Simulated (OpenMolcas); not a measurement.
# Rh²⁺ among point charges: CASSCF and CASPT2 levels and susceptibility, part 2 of 2

How does a field of 8 point charges split the states of Rh²⁺, and what χT follows?

OpenMolcas 26.06; ANO-RCC-VTZP, DKH2, active space 7 electrons in 5 orbitals (4d), orbitals: per spin and parity. Surroundings: 8 point charges of -1.2 e arranged as a cube (Oh), 2.14 Å from the ion.

## (6) CASPT2: IPEA 0.25, imaginary shift 0.1 (closed shells correlated: 4s 4p)

File a.inp:

```
>>> COPY JOB001 $Project.JobIph
&CASPT2
Multistate=10 1 2 3 4 5 6 7 8 9 10
NoMult
Frozen=8 6
IPEA=0.25
Imaginary=0.1
MaxIter=60
WThr=0.0 0.3 0.05
PrWF=0.5
NoMix
>>> COPY JOB002 $Project.JobIph
&CASPT2
Multistate=40 1 2 3 4 5 6 7 8 9 10 11 12 13 14 15 16 17 18 19 20 21 22
23 24 25 26 27 28 29 30 31 32 33 34 35 36 37 38 39 40
NoMult
Frozen=8 6
IPEA=0.25
Imaginary=0.1
MaxIter=60
WThr=0.0 0.3 0.05
PrWF=0.5
NoMix
```

The log of the run:

```text
Orbital specifications:
      -----------------------

      Symmetry species                           1   2
                                                ag  au
      Frozen orbitals                            8   6
      Inactive orbitals                          1   3
      Active orbitals                            5   0
      Secondary orbitals                        22  23
      Deleted orbitals                           0   0
      Number of basis functions                 36  32
Type of calculation                        SS-CASPT2
      Fock operator                              state-specific
      IPEA shift                                 0.25
      Real shift                                 0.00
      Imaginary shift                            0.10
      The input orbitals will be transformed to quasi-canonical
Reference energy:       -4784.4083243652
      E2 (Non-variational):      -0.4718435995
      Shift correction:          -0.0001934835
      E2 (Variational):          -0.4720370830
      Total energy:           -4784.8803614482
      Residual norm:              0.0000000412
      Reference weight:           0.92394
      Contributions to the CASPT2 correlation energy
      Active & Virtual Only:         -0.1640241781
      One Inactive Excited:          -0.2136791446
      Two Inactive Excited:          -0.0941402769
Reference energy:       -4784.3872797010
      E2 (Non-variational):      -0.4709818528
      Shift correction:          -0.0001936752
      E2 (Variational):          -0.4711755280
      Total energy:           -4784.8584552291
      Residual norm:              0.0000001493
      Reference weight:           0.92432
      Contributions to the CASPT2 correlation energy
      Active & Virtual Only:         -0.1637410098
      One Inactive Excited:          -0.2132541309
      Two Inactive Excited:          -0.0939867121
::    CASPT2 Root  1     Total energy:  -4784.88036145
::    CASPT2 Root  2     Total energy:  -4784.85845523
::    CASPT2 Root  3     Total energy:  -4784.86061488
::    CASPT2 Root  4     Total energy:  -4784.86030863
::    CASPT2 Root  5     Total energy:  -4784.84332402
::    CASPT2 Root  6     Total energy:  -4784.84305071
::    CASPT2 Root  7     Total energy:  -4784.84317258
::    CASPT2 Root  8     Total energy:  -4784.80775879
::    CASPT2 Root  9     Total energy:  -4784.80773810
::    CASPT2 Root 10     Total energy:  -4784.80748139
Orbital specifications:
      -----------------------

      Symmetry species                           1   2
                                                ag  au
      Frozen orbitals                            8   6
      Inactive orbitals                          1   3
      Active orbitals                            5   0
      Secondary orbitals                        22  23
      Deleted orbitals                           0   0
      Number of basis functions                 36  32
Type of calculation                        SS-CASPT2
      Fock operator                              state-specific
      IPEA shift                                 0.25
      Real shift                                 0.00
      Imaginary shift                            0.10
      The input orbitals will be transformed to quasi-canonical
Reference energy:       -4784.3323236173
      E2 (Non-variational):      -0.4818301673
      Shift correction:          -0.0002043671
      E2 (Variational):          -0.4820345344
      Total energy:           -4784.8143581517
      Residual norm:              0.0000000418
      Reference weight:           0.92155
      Contributions to the CASPT2 correlation energy
      Active & Virtual Only:         -0.1701743363
      One Inactive Excited:          -0.2160628427
      Two Inactive Excited:          -0.0955929883
Reference energy:       -4784.3323236173
      E2 (Non-variational):      -0.4815421815
      Shift correction:          -0.0002024606
      E2 (Variational):          -0.4817446421
      Total energy:           -4784.8140682594
      Residual norm:              0.0000000408
      Reference weight:           0.92170
      Contributions to the CASPT2 correlation energy
      Active & Virtual Only:         -0.1701142628
      One Inactive Excited:          -0.2158346700
      Two Inactive Excited:          -0.0955932487
::    CASPT2 Root  1     Total energy:  -4784.81435815
::    CASPT2 Root  2     Total energy:  -4784.81406826
::    CASPT2 Root  3     Total energy:  -4784.81135104
::    CASPT2 Root  4     Total energy:  -4784.81140180
::    CASPT2 Root  5     Total energy:  -4784.81143081
::    CASPT2 Root  6     Total energy:  -4784.80261590
::    CASPT2 Root  7     Total energy:  -4784.80024292
::    CASPT2 Root  8     Total energy:  -4784.80015353
::    CASPT2 Root  9     Total energy:  -4784.80025179
::    CASPT2 Root 10     Total energy:  -4784.78976353
::    CASPT2 Root 11     Total energy:  -4784.78976060
::    CASPT2 Root 12     Total energy:  -4784.78974191
::    CASPT2 Root 13     Total energy:  -4784.78954281
::    CASPT2 Root 14     Total energy:  -4784.78939351
::    CASPT2 Root 15     Total energy:  -4784.78958136
::    CASPT2 Root 16     Total energy:  -4784.78098979
::    CASPT2 Root 17     Total energy:  -4784.78163051
::    CASPT2 Root 18     Total energy:  -4784.77990217
::    CASPT2 Root 19     Total energy:  -4784.77979607
::    CASPT2 Root 20     Total energy:  -4784.78005400
::    CASPT2 Root 21     Total energy:  -4784.76618800
::    CASPT2 Root 22     Total energy:  -4784.76632087
::    CASPT2 Root 23     Total energy:  -4784.76629100
::    CASPT2 Root 24     Total energy:  -4784.76704241
::    CASPT2 Root 25     Total energy:  -4784.76717255
::    CASPT2 Root 26     Total energy:  -4784.76502599
::    CASPT2 Root 27     Total energy:  -4784.74676560
::    CASPT2 Root 28     Total energy:  -4784.74687606
::    CASPT2 Root 29     Total energy:  -4784.74059387
::    CASPT2 Root 30     Total energy:  -4784.73819377
```

This run took 6.9 s in all on 1 thread of Intel Xeon 6975P-C (Granite Rapids), shared host.

SS-CASPT2: lowest energy less the reference's lowest, -0.4720 hartree; reference weights 0.914 to 0.924.

States without spin-orbit coupling:

| state | degeneracy | E (cm-1) | free-ion L (%) |
| --- | --- | --- | --- |
| 4A2 | 1 | 0 | F (100) |
| 4T2 | 3 | 4514 | F (100) |
| 4T1 | 3 | 8160 | F (97) |
| 2E | 2 | 14518 | G (76) |
| 2T1 | 3 | 15136 | G (70) |
| 4T1 | 3 | 15956 | P (97) |
| 2A1 | 1 | 17063 | G (100) |
| 2T2 | 3 | 17590 | G (89) |
| 2T2 | 3 | 19886 | H (78) |
| 2T1 | 3 | 19940 | H (56) |
| 2E | 2 | 21739 | H (56) |
| 2T1 | 3 | 22045 | P (58) |
| 2T2 | 3 | 25009 | D (71) |
| 2T1 | 3 | 25041 | H (84) |
| 2E | 2 | 29309 | D (48) |
| 2A2 | 1 | 30675 | F (100) |
| 2T2 | 3 | 31183 | F (98) |
| 2T1 | 3 | 32672 | F (96) |
| 2E | 2 | 48012 | D (100) |
| 2T2 | 3 | 48542 | D (98) |

With spin-orbit coupling:

```tsv
E (cm-1)	Degeneracy	Label	2S+1	g
0	4	Γ8	4	
3970	4	Γ8	4	
4520	2	Γ6	4	0.41 0.41 0.41
5330	4	Γ8	4	
5550	2	Γ7	4	3.57 3.57 3.57
7250	2	Γ6	4	2.36 2.36 2.36
8460	4	Γ8	4	
9570	2	Γ7	4	1.64 1.64 1.64
9990	4	Γ8	4	
14600	4	Γ8	2	
14850	2	Γ6	2	2.67 2.67 2.67
15450	4	Γ8	4	
15880	4	Γ8	4	
15960	2	Γ7	4	2.59 2.59 2.59
16880	4	Γ8	2	
17180	2	Γ6	4	2.55 2.55 2.55
17640	4	Γ8	2	
18380	2	Γ6	2	0.65 0.65 0.65
18960	2	Γ7	2	1.71 1.71 1.71
20070	2	Γ7	2	3.19 3.19 3.19
20260	4	Γ8	2	
21170	4	Γ8	2	
21920	2	Γ6	2	0.34 0.34 0.34
22070	4	Γ8	2
```

Powder χT (cm³ K/mol): 3.12 at 2 K, 3.12 at 5 K, 3.13 at 10 K, 3.13 at 20 K, 3.14 at 50 K, 3.17 at 100 K, 3.19 at 150 K, 3.21 at 200 K, 3.23 at 250 K, 3.25 at 300 K.

## (7) The methods side by side

A. CASSCF
B. SS-CASPT2, IPEA 0.25, imaginary shift 0.1 (closed shells correlated: 4s 4p)

```
method  ground state  first state of that spin (cm-1)  first gap with spin-orbit (cm-1)  χT at 300 K
     A           4A2                         4T2 4619                            4068.5         3.23
     B           4A2                         4T2 4514                            3965.3         3.25
```

## (8) Results

The summary covers parts 1 to 2.

```
                                            quantity                                                                        value
                                              method  SS-CASPT2, IPEA 0.25, imaginary shift 0.1 (closed shells correlated: 4s 4p)
                              spin-free ground state                                              4A2, 1-fold in its orbital part
first state of the same spin within the active space                                                             4T2 at 4510 cm⁻¹
                                        lowest level                                                                    4-fold Γ8
                                          next level                                                                  3965.3 cm⁻¹
                                         χT at 300 K                                                               3.25 cm³ K/mol
                           effective moment at 300 K                                                                      5.10 μB
```

Cost by method:

| method | time of its own steps | time with the reference |
| --- | --- | --- |
| A. CASSCF | 12 s | 12 s |
| B. SS-CASPT2, IPEA 0.25, imaginary shift 0.1, +4s 4p | 6.9 s | 19 s |

Times are of one thread on a shared host.

**Reading.** The spin-free ground state (4A2) comes to 100 % from free-ion F terms and keeps the highest spin of the shell. χT at 300 K is 3.25, against 1.88 cm³ K/mol for the spin alone, so orbital moment adds to it. CASPT2 does not keep the components of a term degenerate, and the means are used. The field of point charges can differ much from that of real complexes. With metal d orbitals alone active, the gaps between spin states are rough; where two lie within a few thousand cm-1, their order is open. This is an electrostatic model: the charges have no orbitals.
